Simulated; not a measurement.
# C₂H₅InO: single points with varied inputs

How do the results and run time of C₂H₅InO respond when the settings are drawn wide?

The runs use an electronic-structure code, Gaussian basis; the settings change from run to run.

### Step 1. The molecule

The geometry comes from an earlier relaxation with PBE0-D4 in a triple-zeta def2 set; it is a stationary point, not always the lowest conformer. In takes a core potential in def2 sets; no spin-orbit term is included.

SMILES `C=C[O][InH2]`, 9 atoms, charge 0, spin multiplicity 1.

Atoms are counted from 1 here; the program's logs count them from 0.

Bond lengths: C1–C2 1.334 Å, C1–H5 1.086 Å, C1–H6 1.081 Å, C2–O3 1.332 Å, C2–H7 1.092 Å, O3–In4 2.016 Å, In4–H8 1.702 Å, In4–H9 1.702 Å. Angles: C2–C1–H5 122.1°, C2–C1–H6 120.2°, H5–C1–H6 117.7°, C1–C2–O3 127.3°, C1–C2–H7 119.6°, O3–C2–H7 113.1°, C2–O3–In4 123.9°, O3–In4–H8 108.3°, O3–In4–H9 113.2°, H8–In4–H9 138.5°.

### Step 2. LC-wPBE/def2-mTZVP

Options: a grid of angular degree 23, high accuracy, the search for lower states set to light.

Input file in.yaml:

```yaml
crystal:
  periodic: [false, false, false]
  atoms:
    - {symbol: C, position_ang: [0.030453, 1.324515, -0.761385]}
    - {symbol: C, position_ang: [0.987242, 0.553641, -0.242709]}
    - {symbol: O, position_ang: [0.905024, -0.740894, 0.059842]}
    - {symbol: In, position_ang: [-0.742794, -1.615884, 0.822812]}
    - {symbol: H, position_ang: [-0.955491, 0.937701, -1.001918]}
    - {symbol: H, position_ang: [0.226457, 2.367068, -0.971049]}
    - {symbol: H, position_ang: [1.974282, 0.978128, -0.046496]}
    - {symbol: H, position_ang: [-0.580238, -3.300842, 0.650432]}
    - {symbol: H, position_ang: [-1.844935, -0.503433, 1.490461]}
basis:
  gaussian: {orbitals: def2-mTZVP, final_grid: {core_spheres: 8, valence_spheres: 7, degree: 23}}
hamiltonian: {xc: {name: LC-wPBE}}
accuracy: high
scf: {lower_state_search: light}
output: {forces: true}
```

Run with:

```sh
dft run in.yaml --threads 2 --pin off --events-out ev --progress --plain --max-ram 22528MiB --backend cpu
```

The program printed, cut to the lines that bear on the results:

```text
Functional definition: LC-wPBE
  name "LC-wPBE"
  cite "Vydrov & Scuseria, J. Chem. Phys. 125, 234109 (2006) doi:10.1063/1.2409292"
  cite "Heyd & Scuseria, J. Chem. Phys. 120, 7274 (2004) doi:10.1063/1.1668634"
  cite "Ernzerhof & Perdew, J. Chem. Phys. 109, 3313 (1998) doi:10.1063/1.476928"
  cite "Perdew, Burke & Ernzerhof, Phys. Rev. Lett. 77, 3865 (1996) doi:10.1103/PhysRevLett.77.3865"
  parent pbe
[...]
2433 factors; integrals over basis functions are off by at most 3.8e-9 eV
685 factors; integrals over basis functions are off by at most 2.5e-9 eV
[...]
mean field -9374.76469099 eV, -344.5162479501 hartree, gradient 1.3e-8 eV, S^2 0.000000; 0 other end points of the search recorded, 0 dependent functions left out
[...]
reference -9374.76469099 eV, -344.5162479501 hartree; 23, 23 occupied and 90, 90 virtual orbitals, 2433 factors
Total energy: -9374.76469099 eV, -344.5162479501 hartree
Atom 0 at     0.030453     1.324515    -0.761385 Å, force     0.234602    -0.216033     0.138023 eV/Å
Atom 1 at     0.987242     0.553641    -0.242709 Å, force    -0.139998     0.492867    -0.185147 eV/Å
Atom 2 at     0.905024    -0.740894     0.059842 Å, force    -0.090062    -0.261222     0.068626 eV/Å
Atom 3 at    -0.742794    -1.615884     0.822812 Å, force     0.048521    -0.010228    -0.006980 eV/Å
Atom 4 at    -0.955491     0.937701    -1.001918 Å, force     0.012847     0.022706    -0.007672 eV/Å
Atom 5 at     0.226457     2.367068    -0.971049 Å, force    -0.013138    -0.002889    -0.003370 eV/Å
Atom 6 at     1.974282     0.978128    -0.046496 Å, force    -0.042832    -0.023596    -0.006996 eV/Å
Atom 7 at    -0.580238    -3.300842     0.650432 Å, force    -0.061813     0.121221     0.042616 eV/Å
Atom 8 at    -1.844935    -0.503433     1.490461 Å, force     0.051873    -0.122826    -0.039100 eV/Å
Dipole moment:    -0.350558    -0.231186     0.250966 e Å
```

Wall time 4.8 s (2 threads of AMD EPYC 7R13, shared host).

Largest force 0.545 eV/Å, dipole 2.35 D.

### Step 3. BHLYP/def2-TZVP

This run has multiplicity 3, a point charge of 2.00 e beside it, D3(BJ) with three-body dispersion, high accuracy.

Edit in.yaml of step 2 so:

```diff
@@ -13,6 +13,6 @@
 basis:
-  gaussian: {orbitals: def2-mTZVP, final_grid: {core_spheres: 8, valence_spheres: 7, degree: 23}}
-hamiltonian: {xc: {name: LC-wPBE}}
+  gaussian: {orbitals: def2-TZVP, point_charges: [{charge: 2.00, position_ang: [5.868, -0.926, -0.390]}]}
+magnetization: {spin_polarized: true, initial_magnetization: 2}
+hamiltonian: {xc: {name: BHLYP}, dispersion: d3bjatm}
 accuracy: high
-scf: {lower_state_search: light}
 output: {forces: true}
```

Launched as before.

The program printed, cut to the lines that bear on the results:

```text
Functional definition: BHLYP
  name "BHLYP"
  cite "Becke, J. Chem. Phys. 98, 1372 (1993) doi:10.1063/1.464304"
  cite "Becke, Phys. Rev. A 38, 3098 (1988) doi:10.1103/PhysRevA.38.3098"
  cite "Lee, Yang & Parr, Phys. Rev. B 37, 785 (1988) doi:10.1103/PhysRevB.37.785"
[...]
3347 factors; integrals over basis functions are off by at most 6.6e-9 eV
[...]
mean field -9369.05653791 eV, -344.3064771936 hartree, gradient 5.1e-8 eV, S^2 2.009587; 4 other end points of the search recorded, 0 dependent functions left out
[...]
reference -9369.05656893 eV, -344.3064783334 hartree; 24, 22 occupied and 149, 151 virtual orbitals, 3347 factors
Total energy: -9369.30158890 eV, -344.3154826512 hartree
Atom 0 at     0.030453     1.324515    -0.761385 Å, force    -6.390967     4.280715    -2.938942 eV/Å
Atom 1 at     0.987242     0.553641    -0.242709 Å, force     7.413950    -4.966559     3.130249 eV/Å
Atom 2 at     0.905024    -0.740894     0.059842 Å, force     0.214827     1.391021    -0.438950 eV/Å
Atom 3 at    -0.742794    -1.615884     0.822812 Å, force    -1.092607    -0.636218     0.574173 eV/Å
Atom 4 at    -0.955491     0.937701    -1.001918 Å, force     0.389639     0.227781    -0.040622 eV/Å
Atom 5 at     0.226457     2.367068    -0.971049 Å, force    -0.227496    -0.324106     0.079193 eV/Å
Atom 6 at     1.974282     0.978128    -0.046496 Å, force    -0.235548    -0.076011    -0.101867 eV/Å
Atom 7 at    -0.580238    -3.300842     0.650432 Å, force     0.123703     0.121557    -0.064670 eV/Å
Atom 8 at    -1.844935    -0.503433     1.490461 Å, force     0.102921    -0.041286    -0.190211 eV/Å
Dipole moment:    -0.779038     0.001411     0.170386 e Å
```

It took 26 s on 2 threads of AMD EPYC 7R13, shared host; peak memory 1.1 GiB.

Largest force 9.457 eV/Å, dipole 3.83 D, ⟨S²⟩ 2.010.

### Step 4. wB97/def2-mTZVPP

Options: atoms shaken by 0.08 Å.

Input file in.yaml:

```yaml
crystal:
  periodic: [false, false, false]
  atoms:
    - {symbol: C, position_ang: [0.116721, 1.132937, -0.761948]}
    - {symbol: C, position_ang: [0.947344, 0.605117, -0.168681]}
    - {symbol: O, position_ang: [0.830561, -0.694853, 0.170576]}
    - {symbol: In, position_ang: [-0.689391, -1.631386, 0.895278]}
    - {symbol: H, position_ang: [-0.991645, 0.993112, -1.035392]}
    - {symbol: H, position_ang: [0.189485, 2.425045, -0.869298]}
    - {symbol: H, position_ang: [1.923129, 0.998430, -0.043190]}
    - {symbol: H, position_ang: [-0.694446, -3.223554, 0.670549]}
    - {symbol: H, position_ang: [-1.802621, -0.606594, 1.576456]}
basis:
  gaussian: {orbitals: def2-mTZVPP}
hamiltonian: {xc: {name: wB97}}
output: {forces: true}
```

Launched as before.

The program printed, cut to the lines that bear on the results:

```text
Functional definition: wB97
  name "wB97"
  cite "Chai & Head-Gordon, J. Chem. Phys. 128, 084106 (2008) doi:10.1063/1.2834918"
  cite "Becke, J. Chem. Phys. 107, 8554 (1997) doi:10.1063/1.475007"
[...]
  # The coefficients of nought are those of the uniform gas.
[...]
      + integral(e_c_pw_opposite_spin*poly(b97_u_opposite, 1, cos1, cos2, cos3, cos4))
1173 factors; their error is unknown
410 factors; integrals over basis functions are off by at most 2.9e-5 eV
[...]
mean field -9374.32400129 eV, -344.5000529023 hartree, gradient 3.8e-5 eV, S^2 0.000000; 0 other end points of the search recorded, 0 dependent functions left out
[...]
reference -9374.32398466 eV, -344.5000522912 hartree; 23, 23 occupied and 100, 100 virtual orbitals, 1173 factors
Total energy: -9374.32398466 eV, -344.5000522912 hartree
Atom 0 at     0.116721     1.132937    -0.761948 Å, force   -15.277267    15.223157    -9.484936 eV/Å
Atom 1 at     0.947344     0.605117    -0.168681 Å, force    11.234884    -9.507432     7.621304 eV/Å
Atom 2 at     0.830561    -0.694853     0.170576 Å, force     2.211774    -0.571444     0.020910 eV/Å
Atom 3 at    -0.689391    -1.631386     0.895278 Å, force    -1.211657     0.265749     0.525568 eV/Å
Atom 4 at    -0.991645     0.993112    -1.035392 Å, force     2.009341    -0.967806     0.566572 eV/Å
Atom 5 at     0.189485     2.425045    -0.869298 Å, force     0.346438    -3.938907    -0.120664 eV/Å
Atom 6 at     1.923129     0.998430    -0.043190 Å, force     0.984627     0.506361     0.689348 eV/Å
Atom 7 at    -0.694446    -3.223554     0.670549 Å, force     0.161799    -1.455770    -0.165946 eV/Å
Atom 8 at    -1.802621    -0.606594     1.576456 Å, force    -0.459938     0.446092     0.347845 eV/Å
Dipole moment:    -0.247096    -0.129001     0.197546 e Å
```

Wall time 4.1 s (2 threads of AMD EPYC 7R13, shared host).

Largest force 23.561 eV/Å, dipole 1.64 D.

### Step 5. r2SCAN0/def2-TZVPP

This run has coordinates scaled by 1.25, D3(BJ) dispersion, high accuracy.

Input file in.yaml:

```yaml
crystal:
  periodic: [false, false, false]
  atoms:
    - {symbol: C, position_ang: [0.038066, 1.655643, -0.951731]}
    - {symbol: C, position_ang: [1.234052, 0.692051, -0.303386]}
    - {symbol: O, position_ang: [1.131280, -0.926118, 0.074803]}
    - {symbol: In, position_ang: [-0.928493, -2.019855, 1.028515]}
    - {symbol: H, position_ang: [-1.194364, 1.172126, -1.252398]}
    - {symbol: H, position_ang: [0.283072, 2.958835, -1.213811]}
    - {symbol: H, position_ang: [2.467853, 1.222660, -0.058120]}
    - {symbol: H, position_ang: [-0.725297, -4.126053, 0.813040]}
    - {symbol: H, position_ang: [-2.306169, -0.629291, 1.863076]}
basis:
  gaussian: {orbitals: def2-TZVPP}
hamiltonian: {xc: {name: r2SCAN0}, dispersion: d3bj}
accuracy: high
```

Launched as before.

The program printed, cut to the lines that bear on the results:

```text
Warning: the engine holds no damping parameters fitted to this dispersion correction and functional, so the run takes those fitted to r2scan0 beside the three-body term, which d3bj leaves out (hamiltonian.dispersion, under Limitations)
Functional definition: r2SCAN0
  name "r2SCAN0"
  cite "Bursch, Neugebauer, Ehlert & Grimme, J. Chem. Phys. 156, 134105 (2022) doi:10.1063/5.0086040"
  cite "Furness, Kaplan, Ning, Perdew & Sun, J. Phys. Chem. Lett. 11, 8208 (2020) doi:10.1021/acs.jpclett.0c02405"
  cite "Furness, Kaplan, Ning, Perdew & Sun, J. Phys. Chem. Lett. 11, 9248 (2020) doi:10.1021/acs.jpclett.0c03077"
  parent r2scan
[...]
3890 factors; integrals over basis functions are off by at most 3.4e-8 eV
[...]
mean field -9366.20616886 eV, -344.2017280631 hartree, gradient 4.9e-8 eV, S^2 0.000000; 0 other end points of the search recorded, 0 dependent functions left out
reference -9366.20617003 eV, -344.2017281062 hartree; 23, 23 occupied and 190, 190 virtual orbitals, 3890 factors
Total energy: -9366.26332806 eV, -344.2038286249 hartree
```

Run time: 18 s. Hardware: 2 threads of AMD EPYC 7R13, shared host; peak memory 1.3 GiB.

### Step 6. HF/ANO-RCC-VTZP

This run has charge +1, multiplicity 2, atoms shaken by 0.08 Å, the search for lower states set to off.

Input file in.yaml:

```yaml
crystal:
  periodic: [false, false, false]
  atoms:
    - {symbol: C, position_ang: [0.015305, 1.346303, -0.783650]}
    - {symbol: C, position_ang: [0.998659, 0.641036, -0.118551]}
    - {symbol: O, position_ang: [0.837926, -0.696571, -0.005176]}
    - {symbol: In, position_ang: [-0.860438, -1.514337, 0.853844]}
    - {symbol: H, position_ang: [-0.903962, 0.749662, -0.961036]}
    - {symbol: H, position_ang: [0.149231, 2.332737, -0.912832]}
    - {symbol: H, position_ang: [1.971128, 1.036622, -0.018967]}
    - {symbol: H, position_ang: [-0.573875, -3.122767, 0.725193]}
    - {symbol: H, position_ang: [-1.872817, -0.558784, 1.498576]}
basis:
  gaussian: {orbitals: ANO-RCC-VTZP}
total_charge: 1
magnetization: {spin_polarized: true, initial_magnetization: 1}
hamiltonian: {xc: {name: HF}}
scf: {lower_state_search: off}
```

The command is unchanged.

The program printed:

```text
Functional definition: HF
  name "HF"
  cite "Fock, Z. Phys. 61, 126 (1930) doi:10.1007/BF01340294"
  parent pbe
  exchange = exact_x
  correlation = 0
these checks for a lower state are left out or cut short: stability, starts, cluster_reference, orbital_swaps, neighbouring_geometries, increment
2119 factors; their error is unknown
mean field evaluation 1: about -164111.4715 eV, gradient 4.7e1 eV
mean field evaluation 2: about -164111.6666 eV, gradient 5.6e1 eV
mean field evaluation 4: about -164125.5977 eV, gradient 5.3e0 eV
mean field evaluation 8: about -164125.9331 eV, gradient 4.5e-1 eV
mean field evaluation 16: about -164125.9513 eV, gradient 5.1e-2 eV
mean field -164126.50158734 eV, -6031.5376843965 hartree, gradient 1.6e-6 eV, S^2 0.844785; 0 other end points of the search recorded, 0 dependent functions left out
reference -164126.50158734 eV, -6031.5376843965 hartree; 37, 36 occupied and 191, 192 virtual orbitals, 2119 factors
Total energy: -164126.50158734 eV, -6031.5376843965 hartree
Relativity: scalar
Checks for a lower state left out: stability, starts, cluster_reference, orbital_swaps, neighbouring_geometries, increment
```

It took 12 s on 2 threads of AMD EPYC 7R13, shared host; peak memory 1.1 GiB.

⟨S²⟩ 0.845.

[end of part 1 of 2]
